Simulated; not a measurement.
# Ta3N5: field gradients as cell or settings change

More tests of how the quadrupolar parameters of Ta3N5 respond to changes of cell, atoms or settings. The cell is a deposited structure from the Crystallography Open Database (COD). Planned: ions relaxed at fixed cell; a check of ecutrho_ratio; functional r2SCAN at the relaxed positions; z stretched by -3 %, ions relaxed.

Computed with an electronic-structure code (DFT, PBE, plane-wave PAW, default files, scalar-relativistic, frozen cores, as far as a step names no other, unless a step's input says otherwise).

**Experimental background.**

Orthorhombic Ta₃N₅ (Cmcm, anosovite type) is built from distorted TaN₆ octahedra that share edges and corners, with filled N 2p states below the gap and empty Ta 5d states above it. Grazing-incidence XRD on polycrystalline films, sputtered on silicon as bixbyite Ta₂N₃ and converted in ammonia, gives a = 3.88, b = 10.17 and c = 10.25 Å, each ± 0.01 Å [1]. This cell is slightly smaller than that of ideal Ta₃N₅, a contraction that earlier work ascribed to defects [1]; the films also contain lattice oxygen [1].

Room-temperature Raman spectra of such films show a prominent A_g mode at 270 cm⁻¹, which weakens and redshifts after the hottest anneal, and a high-frequency mode at 910 cm⁻¹ [1]. In XPS of air-exposed films, the nitride components lie at 24.8 eV (Ta 4f₇/₂) and 396.5 eV (N 1s) [1].

The absorption edge depends on how the spectrum is read. Photothermal deflection on a film on fused silica shows two linear Tauc regimes, interpreted as phonon absorption and emission about an indirect gap of 2.18 eV [1]. For atomic-layer-deposited films on quartz, transitions at about 2.10 and 2.50 eV are both taken as direct, following an earlier study [2]. Nitrided 100 nm films on quartz have edges near 2.1 and 2.6 eV, both undoped and with 3% La [3]. In powders, the absorption peak assigned to the N 2p → Ta 5d transition is at 545 nm [4]; being a maximum, it lies above the onset. Zero-point motion probably places these measured gaps below the static-lattice one.

Mott–Schottky analysis of powder deposited on FTO puts the flat-band potential near −0.32 V vs NHE at pH 8.5, with the conduction-band edge estimated to be about 0.2 V more negative [5].

Sources

[1] "Indirect bandgap, optoelectronic properties, and photoelectrochemical characteristics of high-purity Ta3N5 photoelectrodes" (2021, doi:10.1039/d1ta05282a)
[2] "Tantalum nitride films integrated with transparent conductive oxide substrates via atomic layer deposition for photoelectrochemical water splitting" (2016, doi:10.1039/c6sc02116f)
[3] "Decoupling light absorption and carrier transport via heterogeneous doping in Ta3N5 thin film photoanode" (2022, doi:10.1038/s41467-022-35538-1)
[4] "Origin of the overall water splitting activity of Ta3N5 revealed by ultrafast transient absorption spectroscopy" (2019, doi:10.1039/c9sc00217k)
[5] "Achievement of visible-light-driven Z-scheme overall water splitting using barium-modified Ta3N5 as a H2-evolving photocatalyst" (2016, doi:10.1039/c6sc02750d)

This is context; the session makes no direct comparison.

### 1 Starting point

Symmetry: Cmcm, No. 63, orthorhombic system. The conventional cell has a = 3.886 Å, b = 10.212 Å, c = 10.262 Å, α = 90.00°, β = 90.00°, γ = 90.00°. Ta (site symmetry m2m) is surrounded by 6 N at 2.04 to 2.14 Å. Around Ta (site symmetry m) lie 6 N at 1.96 to 2.24 Å. N (site symmetry m2m) has 4 Ta at 2.06 to 2.22 Å as nearest neighbours. N (site symmetry m) has 3 Ta at 1.96 to 2.04 Å as nearest neighbours. N (site symmetry m) has 4 Ta at 2.03 to 2.24 Å as nearest neighbours.

As a file:

```cif
data_structure
_symmetry_space_group_name_H-M 'Cmcm'
_symmetry_Int_Tables_number 63
_cell_length_a 3.8862
_cell_length_b 10.2118
_cell_length_c 10.2624
_cell_angle_alpha 90.000
_cell_angle_beta 90.000
_cell_angle_gamma 90.000
_cell_volume 407.26
loop_
_atom_site_label
_atom_site_type_symbol
_atom_site_symmetry_multiplicity
_atom_site_Wyckoff_symbol
_atom_site_fract_x
_atom_site_fract_y
_atom_site_fract_z
_atom_site_occupancy
Ta1 Ta 4 c 0.00000 0.19710 0.25000 1
Ta2 Ta 8 f 0.00000 0.13455 0.55906 1
N1 N 4 c 0.50000 0.26322 0.25000 1
N2 N 8 f 0.00000 0.04701 0.11949 1
N3 N 8 f 0.00000 0.30862 0.07378 1
```

The earlier run gave: gap on the mesh 1.22 eV, largest force 0.170 eV/Å, pressure 5.3 GPa.

Site by site (atoms counted from 1):

| site | atoms | first shell | V_zz (10²¹ V/m²) | η | C_Q (MHz) |
| --- | --- | --- | --- | --- | --- |
| Ta1 | 1, 2 | 6 N at 2.04–2.14 Å | -9.83 | 0.13 | -753 (¹⁸¹Ta) |
| Ta3 | 3, 4, 5, 6 | 6 N at 1.96–2.24 Å | 8.86 | 0.59 | 679 (¹⁸¹Ta) |
| N7 | 7, 8 | 4 Ta at 2.06–2.22 Å | 0.81 | 0.18 | 0.403 (¹⁴N) |
| N9 | 9, 10, 11, 12 | 3 Ta at 1.96–2.04 Å | -2.44 | 0.84 | -1.21 (¹⁴N) |
| N13 | 13, 14, 15, 16 | 4 Ta at 2.03–2.24 Å | 0.67 | 0.21 | 0.331 (¹⁴N) |

Conventions: |V_zz| ≥ |V_yy| ≥ |V_xx|, η = (V_xx − V_yy)/V_zz, C_Q = eQV_zz/h. Q values from Pyykkö, Mol. Phys. 116, 1328 (2018).

### 2 Ions relaxed at fixed cell

The input, input.yaml:

```yaml
crystal:
  lattice:
    - [1.9431, -5.1059, 0.0]
    - [1.9431, 5.1059, 0.0]
    - [0.0, 0.0, 10.2624]
  atoms:
    - { symbol: Ta, position: [0.8029, 0.1971, 0.75] }
    - { symbol: Ta, position: [0.1971, 0.8029, 0.25] }
    - { symbol: Ta, position: [0.86545, 0.13455, 0.05906] }
    - { symbol: Ta, position: [0.13455, 0.86545, 0.55906] }
    - { symbol: Ta, position: [0.13455, 0.86545, 0.94094] }
    - { symbol: Ta, position: [0.86545, 0.13455, 0.44094] }
    - { symbol: "N", position: [0.23678, 0.76322, 0.75] }
    - { symbol: "N", position: [0.76322, 0.23678, 0.25] }
    - { symbol: "N", position: [0.95299, 0.04701, 0.61949] }
    - { symbol: "N", position: [0.04701, 0.95299, 0.11949] }
    - { symbol: "N", position: [0.04701, 0.95299, 0.38051] }
    - { symbol: "N", position: [0.95299, 0.04701, 0.88051] }
    - { symbol: "N", position: [0.69138, 0.30862, 0.57378] }
    - { symbol: "N", position: [0.30862, 0.69138, 0.07378] }
    - { symbol: "N", position: [0.30862, 0.69138, 0.42622] }
    - { symbol: "N", position: [0.69138, 0.30862, 0.92622] }
kpoints:
  mp_grid: { grid: [8, 8, 3] }
scf:
  occupations: { method: fermi_dirac, width: 0.02 }
hamiltonian:
  xc: pbe
  pseudopotentials: { kind: paw, frozen_core: stored }
output:
  forces: true
  stress: true
  populations: true
  efg: { quadrupole_moments_barn: { Ta: 3.17, "N": 0.02044 } }
  write_density: true
  write_potential: true
  elf: true
  volumetric_format: npy
relax:
  f_tol: 0.02
  max_steps: 60
```

The run is started by

```console
$ dft run input.yaml --threads 4 --pin off --max-ram 8192MiB --backend cpu --events-out ev --progress --plain --runs-dir out
```

Log:

```text
[... 1 line left out ...]
Warning: RAYON_NUM_THREADS=4 ignored (pool sized by the plan → 4); use --threads N
Ta: output.efg is read without spin–orbit coupling, which moves field gradients at and beside such atoms by some per cent and up to a factor of two; PAW files take it under magnetization.noncollinear and magnetization.spin_orbit
Engine: dft, x86_64-unknown-linux-gnu
Pseudopotentials: kind: paw
Pseudopotential: Ta, paw, valence charge 13, recommended cutoff 420 eV (normal), Ta.paw
Pseudopotential: N, paw, valence charge 5, recommended cutoff 420 eV (normal), N.paw
Functional definition: PBE
  parameter kappa = 0.804
  parameter beta = 0.06672455060314922
  exchange = pbe_x(kappa = kappa, mu = beta*pi^2/3)
  correlation = pbe_c(beta = beta)
Crystal: 16 atoms, lattice volume = 203.632 Å³
Basis set: ecut = 420 eV, 3985 PW (Γ), exchange–correlation on 80×80×144 points (8 copies of the dense FFT grid, shifted against one another)
Bands: 80, of which v1, the nominal top of the filled ones, is band 64 counted from 1 (63 counted from 0)
Symmetry: 8 space group operations
Space group: Cmcm (ITA 63), of the structure as read, at distance tolerance 5.9e-5 Å
k-points: 42 of 192
Non-local potential: Ta, projectors of the file, l = 0: 3, l = 1: 2, l = 2: 2, l = 3: 1
Non-local potential: N, projectors of the file, l = 0: 2, l = 1: 2, l = 2: 1
PAW form: soft (Blöchl's): semilocal exchange-correlation on the pseudo side does not see the compensation charge
PAW one-centre angular grid: Ta, 590 points (default); XC on 64 Gauss nodes
PAW one-centre angular grid: N, 110 points (default); XC on 64 Gauss nodes
Initial density: superposition of atomic densities (neutral atoms: chi_scale 0, normalization atom), corrected by the library's trained network
Initial wavefunctions: pseudopotential atomic-orbital guess
Functional: x = pbe(κ = 0.804, μ = 0.2195149727645171), c = pbe(β = 0.06672455060314922)
SCF iter   1: F=—  HF=-63450.193053 eV  |F-HF|=—  |Δ(HF+E_count)|=         —  Δρ=7.32e-3  dr2=9.39e-2  ethr=1.77e-3  ⟨swp⟩=7.1  Hψ=12695  notcnv=0  defer=101
preconditioner: auto → Resta (q_TF=auto, 2.525 Å⁻¹)  ε∞=7.2  [insulator: Δε(μ)=1.303 eV  Ē_g=9.368 eV  σ=0.020 eV  W_gap=1.00  n_scr=56 (ndim 8)  ℏωp=23.3 eV  f_vac=0.062  D(μ)=0.00/eV (n_scr^D=0)  ε∞_Penn≈7.2]
SCF iter   2: F=—  HF=-63450.176093 eV  |F-HF|=—  |Δ(HF+E_count)|=   1.70e-2  Δρ=3.49e-3  dr2=1.12e-2  ethr=7.33e-5  ⟨swp⟩=2.2  Hψ=5556  notcnv=0  defer=404
SCF iter   3: F=—  HF=-63450.176302 eV  |F-HF|=—  |Δ(HF+E_count)|=   2.09e-4  Δρ=1.61e-3  dr2=3.17e-3  ethr=8.73e-6  ⟨swp⟩=2.2  Hψ=4326  notcnv=0  defer=404
SCF iter   4: F=—  HF=-63450.176473 eV  |F-HF|=—  |Δ(HF+E_count)|=   1.70e-4  Δρ=2.50e-4  dr2=1.12e-4  ethr=2.48e-6  ⟨swp⟩=2.0  Hψ=4595  notcnv=0  defer=404
SCF iter   5: F=—  HF=-63450.176513 eV  |F-HF|=—  |Δ(HF+E_count)|=   4.03e-5  Δρ=1.27e-4  dr2=4.78e-5  ethr=8.78e-8  ⟨swp⟩=2.0  Hψ=4636  notcnv=0  defer=404
SCF iter   6: F=-63450.176520 eV  HF=-63450.176519 eV  |F-HF|=1.22e-6  |Δ(HF+E_count)|=   5.44e-6  Δρ=4.01e-5  dr2=4.02e-6  ethr=7.81e-9  ⟨swp⟩=9.8  Hψ=27233  notcnv=0
SCF 1 converged in 6 iterations: F = -63450.176520 eV  dr2 = 4.02e-6
relax step   1: F+E_penalty+E_count = -63450.17651980 eV  Δ(F+E_penalty+E_count) = +0.000e0 eV  max|allowed force component| = 1.468e-1 eV/Å  Δτ_max = 0.0000 Å  (6 SCF iters, dr2 threshold 1.00e-5 eV, accepted)
[... 10 lines left out ...]
relax step   2: F+E_penalty+E_count = -63450.18236312 eV  Δ(F+E_penalty+E_count) = -5.843e-3 eV  max|allowed force component| = 8.339e-2 eV/Å  Δτ_max = 0.0121 Å  (5 SCF iters, dr2 threshold 1.35e-6 eV, accepted)
[... 16 lines left out ...]
relax step   4: F+E_penalty+E_count = -63450.18408932 eV  Δ(F+E_penalty+E_count) = -3.246e-4 eV  max|allowed force component| = 2.663e-2 eV/Å  Δτ_max = 0.0031 Å  (6 SCF iters, accepted)
[... 6 lines left out ...]
relax step   5: F+E_penalty+E_count = -63450.18413326 eV  Δ(F+E_penalty+E_count) = -4.394e-5 eV  max|allowed force component| = 6.908e-3 eV/Å  Δτ_max = 0.0012 Å  (4 SCF iters, accepted)
NSCF: frozen V_eff on 42 k-points
[... 1 line left out ...]
SCF converged after 4 iterations
Free energy (F): -63450.184133 eV
Harris-Foulkes:  -63450.184133 eV  (|F-HF|=2.68e-8)
Internal energy: -63450.184133 eV  (E = F + TS)
E sigma→0 (E₀):  -63450.184133 eV
Fermi energy:    12.606967 eV
--- Per-component energies (eV) ---
  E_band       = -990.782958
  E_kinetic    = 3497.708687
  E_local      = -7453.518797  (includes V_loc(G=0)·N_el)
  E_nonlocal   = 543.984160
  E_hartree    = 2639.226796
  E_xc         = -1911.463289
  E_vxc        = -1987.274051  (∫ρ·V_xc dr)
  E_paw        = -51653.218031  (= ΣΔE_a)
  E_vpaw       = -870.144165  (= ΣTr[D̂ρ^β])
  E_aug_tail   = 0.001794  (compensation charges beyond the density's cutoff)
  E_ewald      = -9112.905454
  E_smearing   = -0.000000  (= −TS)
  E_closure    = 0.000000  (closes the sum)
  Σ components = -63450.184133   (vs F -63450.184133, Δ=0.00e0)
--- Forces (eV/Å), atoms counted from 1 ---
  atom   1  Ta    -0.00000000     0.00039636     0.00000000
  atom   2  Ta     0.00000000    -0.00039636    -0.00000000
  atom   3  Ta     0.00000000    -0.00690775    -0.00436717
  atom   4  Ta    -0.00000000     0.00690775    -0.00436717
  atom   5  Ta    -0.00000000     0.00690775     0.00436717
  atom   6  Ta     0.00000000    -0.00690775     0.00436717
  atom   7  N     -0.00000000     0.00238144     0.00000000
  atom   8  N      0.00000000    -0.00238144    -0.00000000
  atom   9  N     -0.00000000    -0.00395559    -0.00504832
  atom  10  N      0.00000000     0.00395559    -0.00504832
  atom  11  N      0.00000000     0.00395559     0.00504832
  atom  12  N     -0.00000000    -0.00395559     0.00504832
  atom  13  N     -0.00000000    -0.00271100    -0.00069662
  atom  14  N      0.00000000     0.00271100    -0.00069662
  atom  15  N      0.00000000     0.00271100     0.00069662
  atom  16  N     -0.00000000    -0.00271100     0.00069662
  max |Σ_I F_I| component: 1.73e-17 eV/Å
--- Stress (GPa, compression-positive) ---
        4.909473      -0.000000       0.000000
       -0.000000       5.528459       0.000000
        0.000000       0.000000       4.916697
  P = ⅓ Tr σ = 5.1182 GPa (51.182 kbar)
--- PAW observables at the nuclei: V_zz in 10²¹ V/m², potentials from the cell's mean, atoms counted from 1 ---
  atom   1  Ta V_zz =    -9.315072   η = 0.0677   by run symmetry: allowed   C_q = -714.0027 MHz
            electrostatic potential = -14491.181174 V   contact ρ = none
  atom   2  Ta V_zz =    -9.315072   η = 0.0677   by run symmetry: allowed   C_q = -714.0027 MHz
            electrostatic potential = -14491.181174 V   contact ρ = none
  atom   3  Ta V_zz =    +9.588285   η = 0.6487   by run symmetry: allowed   C_q = +734.9446 MHz
            electrostatic potential = -14491.467434 V   contact ρ = none
  atom   4  Ta V_zz =    +9.588285   η = 0.6487   by run symmetry: allowed   C_q = +734.9446 MHz
            electrostatic potential = -14491.467434 V   contact ρ = none
  atom   5  Ta V_zz =    +9.588285   η = 0.6487   by run symmetry: allowed   C_q = +734.9446 MHz
            electrostatic potential = -14491.467434 V   contact ρ = none
  atom   6  Ta V_zz =    +9.588285   η = 0.6487   by run symmetry: allowed   C_q = +734.9446 MHz
            electrostatic potential = -14491.467434 V   contact ρ = none
  atom   7  N  V_zz =    +0.823561   η = 0.2055   by run symmetry: allowed   C_q = +0.4070 MHz
            electrostatic potential = -521.934342 V   contact ρ = none
  atom   8  N  V_zz =    +0.823561   η = 0.2055   by run symmetry: allowed   C_q = +0.4070 MHz
            electrostatic potential = -521.934342 V   contact ρ = none
  atom   9  N  V_zz =    -2.446699   η = 0.7623   by run symmetry: allowed   C_q = -1.2092 MHz
            electrostatic potential = -522.414230 V   contact ρ = none
  atom  10  N  V_zz =    -2.446699   η = 0.7623   by run symmetry: allowed   C_q = -1.2092 MHz
            electrostatic potential = -522.414230 V   contact ρ = none
  atom  11  N  V_zz =    -2.446699   η = 0.7623   by run symmetry: allowed   C_q = -1.2092 MHz
            electrostatic potential = -522.414230 V   contact ρ = none
  atom  12  N  V_zz =    -2.446699   η = 0.7623   by run symmetry: allowed   C_q = -1.2092 MHz
            electrostatic potential = -522.414230 V   contact ρ = none
  atom  13  N  V_zz =    +0.678473   η = 0.0415   by run symmetry: allowed   C_q = +0.3353 MHz
            electrostatic potential = -522.152858 V   contact ρ = none
  atom  14  N  V_zz =    +0.678473   η = 0.0415   by run symmetry: allowed   C_q = +0.3353 MHz
            electrostatic potential = -522.152858 V   contact ρ = none
  atom  15  N  V_zz =    +0.678473   η = 0.0415   by run symmetry: allowed   C_q = +0.3353 MHz
            electrostatic potential = -522.152858 V   contact ρ = none
  atom  16  N  V_zz =    +0.678473   η = 0.0415   by run symmetry: allowed   C_q = +0.3353 MHz
            electrostatic potential = -522.152858 V   contact ρ = none
--- Band table (eV; the first three rows and the last of 42) ---
[... 4 lines left out ...]
--- Relaxed structure (5 steps of the walk, 5 accepted, 0 SCFs on fresh bases) ---
  F+E_penalty+E_count = -63450.18413326 eV   max|allowed force component| = 6.908e-3 eV/Å
  atoms:
    - { symbol: Ta, position: [0.801666655957971, 0.1983333440420288, 0.7500000000000001] }
    - { symbol: Ta, position: [0.1983333440420288, 0.801666655957971, 0.25000000000000006] }
    - { symbol: Ta, position: [0.8662592714987289, 0.13374072850127106, 0.05967296265096529] }
    - { symbol: Ta, position: [0.13374072850127106, 0.8662592714987289, 0.5596729626509654] }
    - { symbol: Ta, position: [0.13374072850127106, 0.8662592714987289, 0.9403270373490348] }
    - { symbol: Ta, position: [0.8662592714987289, 0.13374072850127106, 0.44032703734903483] }
    - { symbol: N, position: [0.23632858438182808, 0.7636714156181719, 0.7500000000000001] }
    - { symbol: N, position: [0.7636714156181719, 0.23632858438182808, 0.25000000000000006] }
    - { symbol: N, position: [0.9530199980676557, 0.046980001932344195, 0.6200413423003166] }
    - { symbol: N, position: [0.046980001932344195, 0.9530199980676557, 0.12004134230031667] }
    - { symbol: N, position: [0.046980001932344195, 0.9530199980676557, 0.37995865769968346] }
    - { symbol: N, position: [0.9530199980676557, 0.046980001932344195, 0.8799586576996835] }
    - { symbol: N, position: [0.690513728571404, 0.30948627142859597, 0.5733712427899386] }
    - { symbol: N, position: [0.30948627142859597, 0.690513728571404, 0.07337124278993844] }
    - { symbol: N, position: [0.30948627142859597, 0.690513728571404, 0.4266287572100616] }
    - { symbol: N, position: [0.690513728571404, 0.30948627142859597, 0.926628757210062] }
--- Löwdin populations: 16 sites ---
  site symbol       q [e]
     0     Ta     11.5849
     1     Ta     11.5849
     2     Ta     11.6116
     3     Ta     11.6116
     4     Ta     11.6116
     5     Ta     11.6116
     6      N      5.8328
     7      N      5.8328
     8      N      5.7291
     9      N      5.7291
    10      N      5.7291
    11      N      5.7291
    12      N      5.8142
    13      N      5.8142
    14      N      5.8142
    15      N      5.8142
  spilling = 0.004259 (of n_electrons = 128.000000)
```

Wall time 40 s (4 threads of Intel Xeon 6975P-C (Granite Rapids), shared host); peak memory 1.1 GiB.

The steps of the relaxation:

```csv
step,energy change (eV),largest force component (eV/Å)
1,0.0000,0.147
2,-0.0058,0.083
3,-0.0072,0.040
4,-0.0076,0.027
5,-0.0076,0.007
```

Largest displacement: 0.013 Å (atom 2 and its like, Ta); mean 0.009 Å.

The run ends with gap on the mesh 1.22 eV, largest force 0.008 eV/Å, pressure 5.1 GPa.

Against step 1 (V_zz in 10²¹ V/m²):

| site | atoms | V_zz, step 1 | V_zz, step 2 | η, step 1 | η, step 2 |
| --- | --- | --- | --- | --- | --- |
| Ta1 | 1, 2 | -9.83 | -9.32 | 0.13 | 0.07 |
| Ta3 | 3, 4, 5, … | 8.86 | 9.59 | 0.59 | 0.65 |
| N7 | 7, 8 | 0.81 | 0.82 | 0.18 | 0.21 |
| N9 | 9, 10, 11, … | -2.44 | -2.45 | 0.84 | 0.76 |
| N13 | 13, 14, 15, … | 0.67 | 0.68 | 0.21 | 0.04 |

The printed gradients, by site:

| site | atoms | first shell | V_zz (10²¹ V/m²) | η | C_Q (MHz) |
| --- | --- | --- | --- | --- | --- |
| Ta1 | 1, 2 | 6 N at 2.04–2.14 Å | -9.32 | 0.07 | -714 (¹⁸¹Ta) |
| Ta3 | 3, 4, 5, 6 | 6 N at 1.95–2.26 Å | 9.59 | 0.65 | 735 (¹⁸¹Ta) |
| N7 | 7, 8 | 4 Ta at 2.05–2.22 Å | 0.82 | 0.21 | 0.407 (¹⁴N) |
| N9 | 9, 10, 11, 12 | 3 Ta at 1.95–2.05 Å | -2.45 | 0.76 | -1.21 (¹⁴N) |
| N13 | 13, 14, 15, 16 | 4 Ta at 2.03–2.26 Å | 0.68 | 0.04 | 0.335 (¹⁴N) |

Direction of the V_zz axis (Cartesian unit vector):

```csv
site,atom,x,y,z
Ta1,1,0.00,0.00,1.00
Ta3,3,0.00,0.05,1.00
N7,7,0.00,0.00,1.00
N9,9,0.00,0.97,-0.25
N13,13,0.00,0.74,0.67
```

The sizes of the gradients above 0.15 moved by 1.2 % in the median, 8 % at the site that moves most (small gradients counted from 0.15; Ta3, 8.86 to 9.59). With rigid cores the core electrons don't respond to the crystal's field.

Axes a, b and c in the maps are those of this run's conventional cell (a, b, c = 3.886, 10.212, 10.262 Å).

Density in a lattice plane of the grid's cell (edges 10.21 and 10.26 Å, at 0.000 of the third edge), which holds Ta and N.

Ten even steps from ' ' (0.01 e/Å³) to '@' (4.42 e/Å³):
```
..::::..    --##**::                  ==@@%%%%::
++%%**..    --##**::                  ::%%@@**::
==##++........::..                    ..........
  ....::##%%++..                  ..====..      
      ==@@##@@..                  ==%%##::      
  ....::##%%++..                  ..====..      
==##++........::..                    ..........
++%%**..    --##**::                  ::%%@@**::
..::::..    --##**::                  ==@@%%%%::
  ..--##++........              ........++##--..
..::%%%%@@==                  ::**##--    ..::::
++::**@@%%::                  ::**##--    ..**%%
==..........                    ..::........++##
        ..====..                  ..++%%##::....
        ::##%%==                  ..@@##@@==    
        ..====..                  ..++%%##::....
==..........                    ..::........++##
++::**@@%%::                  ::**##--    ..**%%
..::%%%%@@==                  ::**##--    ..::::
  ..--##++........              ........++##--..
```
Columns run along the first of these edges and rows up along the second, over one cell in 24 and 20 even steps from the bottom left corner. Atoms in the plane (fractional): Ta at (0.20, 0.75), Ta at (0.80, 0.25), Ta at (0.13, 0.06), Ta at (0.87, 0.56), Ta at (0.87, 0.94), Ta at (0.13, 0.44), N at (0.76, 0.75), N at (0.24, 0.25), N at (0.05, 0.62), N at (0.95, 0.12), N at (0.95, 0.38), N at (0.05, 0.88), N at (0.31, 0.57), N at (0.69, 0.07), N at (0.69, 0.43), N at (0.31, 0.93).

ELF in the same plane.

Values, 12 rows by 12 columns:
```
0.80 0.76 0.22 0.80 0.37 0.59 0.02 0.01 0.05 0.07 0.59 0.65
0.84 0.82 0.32 0.30 0.64 0.23 0.01 0.02 0.35 0.73 0.29 0.12
0.06 0.13 0.37 0.77 0.05 0.01 0.00 0.04 0.71 0.10 0.81 0.09
0.84 0.82 0.32 0.30 0.64 0.23 0.01 0.02 0.35 0.73 0.29 0.12
0.80 0.76 0.22 0.80 0.37 0.59 0.02 0.01 0.05 0.07 0.59 0.65
0.22 0.48 0.70 0.51 0.80 0.31 0.02 0.31 0.80 0.51 0.70 0.48
0.80 0.65 0.59 0.07 0.05 0.01 0.02 0.59 0.37 0.80 0.22 0.76
0.84 0.12 0.29 0.73 0.35 0.02 0.01 0.23 0.64 0.30 0.32 0.82
0.06 0.09 0.81 0.10 0.71 0.04 0.00 0.01 0.05 0.77 0.37 0.13
0.84 0.12 0.29 0.73 0.35 0.02 0.01 0.23 0.64 0.30 0.32 0.82
0.80 0.65 0.59 0.07 0.05 0.01 0.02 0.59 0.37 0.80 0.22 0.76
0.22 0.48 0.70 0.51 0.80 0.31 0.02 0.31 0.80 0.51 0.70 0.48
```
Columns run along the first of these edges and rows up along the second, over one cell in 12 and 12 even steps from the bottom left corner. Atoms in the plane (fractional): Ta at (0.20, 0.75), Ta at (0.80, 0.25), Ta at (0.13, 0.06), Ta at (0.87, 0.56), Ta at (0.87, 0.94), Ta at (0.13, 0.44), N at (0.76, 0.75), N at (0.24, 0.25), N at (0.05, 0.62), N at (0.95, 0.12), N at (0.95, 0.38), N at (0.05, 0.88), N at (0.31, 0.57), N at (0.69, 0.07), N at (0.69, 0.43), N at (0.31, 0.93).

Both are smooth fields of the valence electrons: close to the nuclei they are not physical.

Outside the cores ELF peaks at 0.85 beside N, off the lines to its neighbours, 0.7 Å from N; 0.85 in the shell around N, 0.7 Å from N.

(Part 1 of 4 ends here.)
